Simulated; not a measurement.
# CH₃F₃STi: a spread of methods and bases, part 2 of 2

Gaussian basis; the settings change from run to run. Earlier steps stand in the parts before.

### 6 wB97/def2-TZVP

This run has atoms shaken by 0.03 Å, the search for lower states set to light.

Input file in.yaml:

```yaml
crystal:
  periodic: [false, false, false]
  atoms:
    - {symbol: C, position_ang: [0.032109, -1.327684, 0.922783]}
    - {symbol: S, position_ang: [1.318998, -0.611120, -0.184106]}
    - {symbol: Ti, position_ang: [0.091426, 1.185328, -0.861491]}
    - {symbol: F, position_ang: [-1.288879, 0.650754, -1.681541]}
    - {symbol: F, position_ang: [1.151447, 2.128525, -1.871757]}
    - {symbol: F, position_ang: [-0.408604, 2.151219, 0.493596]}
    - {symbol: H, position_ang: [-0.283898, -0.588810, 1.679696]}
    - {symbol: H, position_ang: [-0.859494, -1.527027, 0.263435]}
    - {symbol: H, position_ang: [0.420449, -2.135821, 1.312116]}
basis:
  gaussian: {orbitals: def2-TZVP}
hamiltonian: {xc: {name: wB97}}
scf: {lower_state_search: light}
output: {forces: true}
```

Started as:

```bash
$ dft run in.yaml --threads 4 --pin off --events-out ev --progress --plain --max-ram 11315MiB
```

Output (excerpt; [...] marks lines left out):

```text
Functional definition: wB97
  name "wB97"
  cite "Chai & Head-Gordon, J. Chem. Phys. 128, 084106 (2008) doi:10.1063/1.2834918"
  cite "Becke, J. Chem. Phys. 107, 8554 (1997) doi:10.1063/1.475007"
[...]
  # The coefficients of nought are those of the uniform gas.
[...]
      + integral(e_c_pw_opposite_spin*poly(b97_u_opposite, 1, cos1, cos2, cos3, cos4))
1454 factors; their error is unknown
425 factors; integrals over basis functions are off by at most 1.6e-5 eV
[...]
mean field -43197.11930092 eV, -1587.4648542495 hartree, gradient 8.4e-5 eV, S^2 0.000000; 0 other end points of the search recorded, 0 dependent functions left out
[...]
reference -43197.11928699 eV, -1587.4648537378 hartree; 37, 37 occupied and 187, 187 virtual orbitals, 1454 factors
Total energy: -43197.11928699 eV, -1587.4648537378 hartree
Atom 0 at     0.032109    -1.327684     0.922783 Å, force    -2.928231     5.123932    -3.240317 eV/Å
Atom 1 at     1.318998    -0.611120    -0.184106 Å, force    -0.360953     0.305156     0.216594 eV/Å
Atom 2 at     0.091426     1.185328    -0.861491 Å, force     2.297516     0.118518     0.746513 eV/Å
Atom 3 at    -1.288879     0.650754    -1.681541 Å, force    -1.788709    -0.712748    -1.033734 eV/Å
Atom 4 at     1.151447     2.128525    -1.871757 Å, force     0.068376     0.067885    -0.222324 eV/Å
Atom 5 at    -0.408604     2.151219     0.493596 Å, force    -0.237853     0.209697     0.562789 eV/Å
Atom 6 at    -0.283898    -0.588810     1.679696 Å, force     0.305485    -0.428340    -0.111358 eV/Å
Atom 7 at    -0.859494    -1.527027     0.263435 Å, force     0.799750    -0.249595     0.884468 eV/Å
Atom 8 at     0.420449    -2.135821     1.312116 Å, force     1.844620    -4.434504     2.197369 eV/Å
Dipole moment:    -0.217083    -0.309373     0.230099 e Å
```

Run time: 5.5 s. Hardware: 4 threads of AMD EPYC 9R14, shared host; peak memory 0.53 GiB.

Largest force 6.733 eV/Å, dipole 2.13 D.

### 7 r2SCAN50/cc-pVTZ-DK

Input file in.yaml:

```yaml
crystal:
  periodic: [false, false, false]
  atoms:
    - {symbol: C, position_ang: [-0.016423, -1.273995, 0.874397]}
    - {symbol: S, position_ang: [1.301977, -0.561032, -0.164904]}
    - {symbol: Ti, position_ang: [0.124641, 1.218523, -0.884689]}
    - {symbol: F, position_ang: [-1.314078, 0.617752, -1.684329]}
    - {symbol: F, position_ang: [1.168832, 2.126914, -1.944303]}
    - {symbol: F, position_ang: [-0.384731, 2.126576, 0.524695]}
    - {symbol: H, position_ang: [-0.304315, -0.581718, 1.665025]}
    - {symbol: H, position_ang: [-0.882642, -1.543247, 0.270823]}
    - {symbol: H, position_ang: [0.395140, -2.176073, 1.326186]}
basis:
  gaussian: {orbitals: cc-pVTZ-DK}
hamiltonian: {xc: {name: r2SCAN50}}
```

Launched as before.

Output (excerpt; [...] marks lines left out):

```text
Functional definition: r2SCAN50
  name "r2SCAN50"
  cite "Bursch, Neugebauer, Ehlert & Grimme, J. Chem. Phys. 156, 134105 (2022) doi:10.1063/5.0086040"
  cite "Furness, Kaplan, Ning, Perdew & Sun, J. Phys. Chem. Lett. 11, 8208 (2020) doi:10.1021/acs.jpclett.0c02405"
  cite "Furness, Kaplan, Ning, Perdew & Sun, J. Phys. Chem. Lett. 11, 9248 (2020) doi:10.1021/acs.jpclett.0c03077"
  parent r2scan
[...]
1907 factors; their error is unknown
[...]
mean field -43344.32108820 eV, -1592.8744201555 hartree, gradient 3.4e-5 eV, S^2 0.000000; 0 other end points of the search recorded, 0 dependent functions left out
reference -43344.32110317 eV, -1592.8744207053 hartree; 37, 37 occupied and 227, 227 virtual orbitals, 1907 factors
Total energy: -43344.32110317 eV, -1592.8744207053 hartree
Relativity: scalar
```

It took 4.9 s on 4 threads of AMD EPYC 9R14, shared host; peak memory 0.76 GiB.

### 8 SPW92/ANO-RCC-VTZP

This run has charge -1, multiplicity 2, relativity set to scalar.

Edit in.yaml of step 7 so:

```diff
@@ -13,3 +13,5 @@
 basis:
-  gaussian: {orbitals: cc-pVTZ-DK}
-hamiltonian: {xc: {name: r2SCAN50}}
+  gaussian: {orbitals: ANO-RCC-VTZP}
+total_charge: -1
+magnetization: {spin_polarized: true, initial_magnetization: 1}
+hamiltonian: {xc: {name: SPW92}, pseudopotentials: {relativity: scalar}}
```

Launched as before.

Output:

```text
Functional definition: SPW92
  name "SPW92"
  cite "Dirac, Proc. Camb. Phil. Soc. 26, 376 (1930) doi:10.1017/S0305004100016108"
  cite "Slater, Phys. Rev. 81, 385 (1951) doi:10.1103/PhysRev.81.385"
  cite "Perdew & Wang, Phys. Rev. B 45, 13244 (1992) doi:10.1103/PhysRevB.45.13244"
  exchange = slater_x
  correlation = pw_c
1878 factors; their error is unknown
mean field evaluation 1: about -43194.7651 eV, gradient 3.8e1 eV
mean field evaluation 2: about -43174.7130 eV, gradient 6.9e1 eV
mean field evaluation 4: about -43200.6836 eV, gradient 1.1e1 eV
mean field evaluation 8: about -43201.2787 eV, gradient 8.9e-1 eV
mean field evaluation 16: about -43201.2356 eV, gradient 8.0e-3 eV
mean field evaluation 32: about -43199.2692 eV, gradient 1.4e1 eV
mean field evaluation 64: about -43200.2849 eV, gradient 1.4e1 eV
mean field -43201.23564080 eV, -1587.6161269500 hartree, gradient 2.3e-5 eV, S^2 0.751637; 8 other end points of the search recorded, 0 dependent functions left out
reference -43201.23570958 eV, -1587.6161294777 hartree; 38, 37 occupied and 217, 218 virtual orbitals, 1878 factors
Total energy: -43201.23570958 eV, -1587.6161294777 hartree
Relativity: scalar
```

Run time: 9.5 s. Hardware: 4 threads of AMD EPYC 9R14, shared host; peak memory 0.92 GiB.

⟨S²⟩ 0.752.

### 9 wB97/aug-cc-pVDZ

Edit in.yaml of step 8 so:

```diff
@@ -13,5 +13,4 @@
 basis:
-  gaussian: {orbitals: ANO-RCC-VTZP}
-total_charge: -1
-magnetization: {spin_polarized: true, initial_magnetization: 1}
-hamiltonian: {xc: {name: SPW92}, pseudopotentials: {relativity: scalar}}
+  gaussian: {orbitals: aug-cc-pVDZ}
+hamiltonian: {xc: {name: wB97}}
+output: {forces: true}
```

Launched as before.

Output (excerpt; [...] marks lines left out):

```text
Functional definition: wB97
  name "wB97"
  cite "Chai & Head-Gordon, J. Chem. Phys. 128, 084106 (2008) doi:10.1063/1.2834918"
  cite "Becke, J. Chem. Phys. 107, 8554 (1997) doi:10.1063/1.475007"
[...]
  # The coefficients of nought are those of the uniform gas.
[...]
      + integral(e_c_pw_opposite_spin*poly(b97_u_opposite, 1, cos1, cos2, cos3, cos4))
1852 factors; their error is unknown
821 factors; integrals over basis functions are off by at most 3.9e-5 eV
[...]
mean field -43194.97607865 eV, -1587.3860922840 hartree, gradient 6.0e-5 eV, S^2 0.000000; 0 other end points of the search recorded, 0 dependent functions left out
[...]
reference -43194.97605201 eV, -1587.3860913050 hartree; 37, 37 occupied and 168, 168 virtual orbitals, 1852 factors
Total energy: -43194.97605201 eV, -1587.3860913050 hartree
Atom 0 at    -0.016423    -1.273995     0.874397 Å, force     0.157462     0.087444    -0.125940 eV/Å
Atom 1 at     1.301977    -0.561032    -0.164904 Å, force     0.000377     0.196300    -0.134032 eV/Å
Atom 2 at     0.124641     1.218523    -0.884689 Å, force     0.290046    -0.420923     0.165711 eV/Å
Atom 3 at    -1.314078     0.617752    -1.684329 Å, force    -0.234801    -0.065579    -0.128147 eV/Å
Atom 4 at     1.168832     2.126914    -1.944303 Å, force     0.130911     0.163835    -0.167045 eV/Å
Atom 5 at    -0.384731     2.126576     0.524695 Å, force    -0.095596     0.160211     0.202420 eV/Å
Atom 6 at    -0.304315    -0.581718     1.665025 Å, force    -0.082140     0.172766     0.211625 eV/Å
Atom 7 at    -0.882642    -1.543247     0.270823 Å, force    -0.231456    -0.075814    -0.148267 eV/Å
Atom 8 at     0.395140    -2.176073     1.326186 Å, force     0.065198    -0.218240     0.123675 eV/Å
Dipole moment:    -0.130513    -0.281794     0.246885 e Å
```

Wall time 7.5 s (4 threads of AMD EPYC 9R14, shared host); peak memory 0.72 GiB.

Largest force 0.537 eV/Å, dipole 1.91 D.

### 10 HF/cc-pVDZ

This run has density fitting with def2-universal-jkfit.

Edit in.yaml of step 9 so:

```diff
@@ -13,4 +13,4 @@
 basis:
-  gaussian: {orbitals: aug-cc-pVDZ}
-hamiltonian: {xc: {name: wB97}}
+  gaussian: {orbitals: cc-pVDZ, fitting: {mean_field: def2-universal-jkfit}}
+hamiltonian: {xc: {name: HF}}
 output: {forces: true}
```

The command is unchanged.

Output (excerpt; [...] marks lines left out):

```text
Functional definition: HF
  name "HF"
  cite "Fock, Z. Phys. 61, 126 (1930) doi:10.1007/BF01340294"
  parent pbe
[...]
752 factors; integrals over basis functions are off by at most 2.4e-1 eV
[...]
mean field -43106.28808757 eV, -1584.1268687266 hartree, gradient 1.6e-5 eV, S^2 0.000000; 0 other end points of the search recorded, 0 dependent functions left out
[...]
reference -43106.28808757 eV, -1584.1268687266 hartree; 37, 37 occupied and 95, 95 virtual orbitals, 752 factors
Total energy: -43106.28808757 eV, -1584.1268687266 hartree
Atom 0 at    -0.016423    -1.273995     0.874397 Å, force    -0.337409    -0.272018     0.326773 eV/Å
Atom 1 at     1.301977    -0.561032    -0.164904 Å, force     0.336553     0.102327    -0.210745 eV/Å
Atom 2 at     0.124641     1.218523    -0.884689 Å, force    -0.159080     0.243950    -0.099218 eV/Å
Atom 3 at    -1.314078     0.617752    -1.684329 Å, force     0.177090     0.091937     0.095326 eV/Å
Atom 4 at     1.168832     2.126914    -1.944303 Å, force    -0.106695    -0.072945     0.094729 eV/Å
Atom 5 at    -0.384731     2.126576     0.524695 Å, force     0.058133    -0.101774    -0.187964 eV/Å
Atom 6 at    -0.304315    -0.581718     1.665025 Å, force     0.015007    -0.041697    -0.027240 eV/Å
Atom 7 at    -0.882642    -1.543247     0.270823 Å, force     0.039911    -0.000320     0.033448 eV/Å
Atom 8 at     0.395140    -2.176073     1.326186 Å, force    -0.023510     0.050540    -0.025108 eV/Å
Dipole moment:    -0.092727    -0.379656     0.297821 e Å
```

It took 0.65 s on 4 threads of AMD EPYC 9R14, shared host.

Largest force 0.543 eV/Å, dipole 2.36 D.

### 11 All runs side by side

```csv
level,charge,multiplicity,geometry,functions,energy (eV),time
MP2/cc-pVTZ,0,3,shaken,264,-43139.815,61 s
PBE-QIDH/STO-3G,1,2,relaxed,50,-42673.173,1.2 s
RPA/def2-SVP,0,1,scaled,120,-43123.976,1.4 s
HF/def2-mTZVP,0,1,relaxed,140,-43109.041,0.65 s
wB97/def2-TZVP,0,1,shaken,224,-43197.119,5.5 s
r2SCAN50/cc-pVTZ-DK,0,1,relaxed,264,-43344.321,4.9 s
SPW92/ANO-RCC-VTZP,-1,2,relaxed,255,-43201.236,9.5 s
wB97/aug-cc-pVDZ,0,1,relaxed,205,-43194.976,7.5 s
HF/cc-pVDZ,0,1,relaxed,132,-43106.288,0.65 s
```

### 12 What came out

This closing draws on all 2 parts.

| quantity | value |
| --- | --- |
| runs | 9 |
| quickest | HF/def2-mTZVP, 0.65 s |
| slowest | MP2/cc-pVTZ, 61 s |
| spread of total energies, same state and geometry | 238.0 eV |
| dipole, same state and geometry | 1.91 to 2.36 D |

MP2/cc-pVTZ took 93 times as long as HF/def2-mTZVP. The jobs differ in tasks and options as well as level. The totals spread over 238 eV; they can't be compared across methods or bases. Some of these runs are scalar-relativistic and others not, which shifts the totals of all-electron atoms past neon by several eV an atom and more; core potentials, where a basis has them, take the core out of the total altogether. At the PBE0-D4/def2-TZVP geometry and in the same state, the sound runs without point charges leave forces up to 0.78 eV/Å (HF/def2-mTZVP), against 6.7 eV/Å where the atoms were moved. At that geometry and state the dipole changes by 24 % between the lowest and highest value.
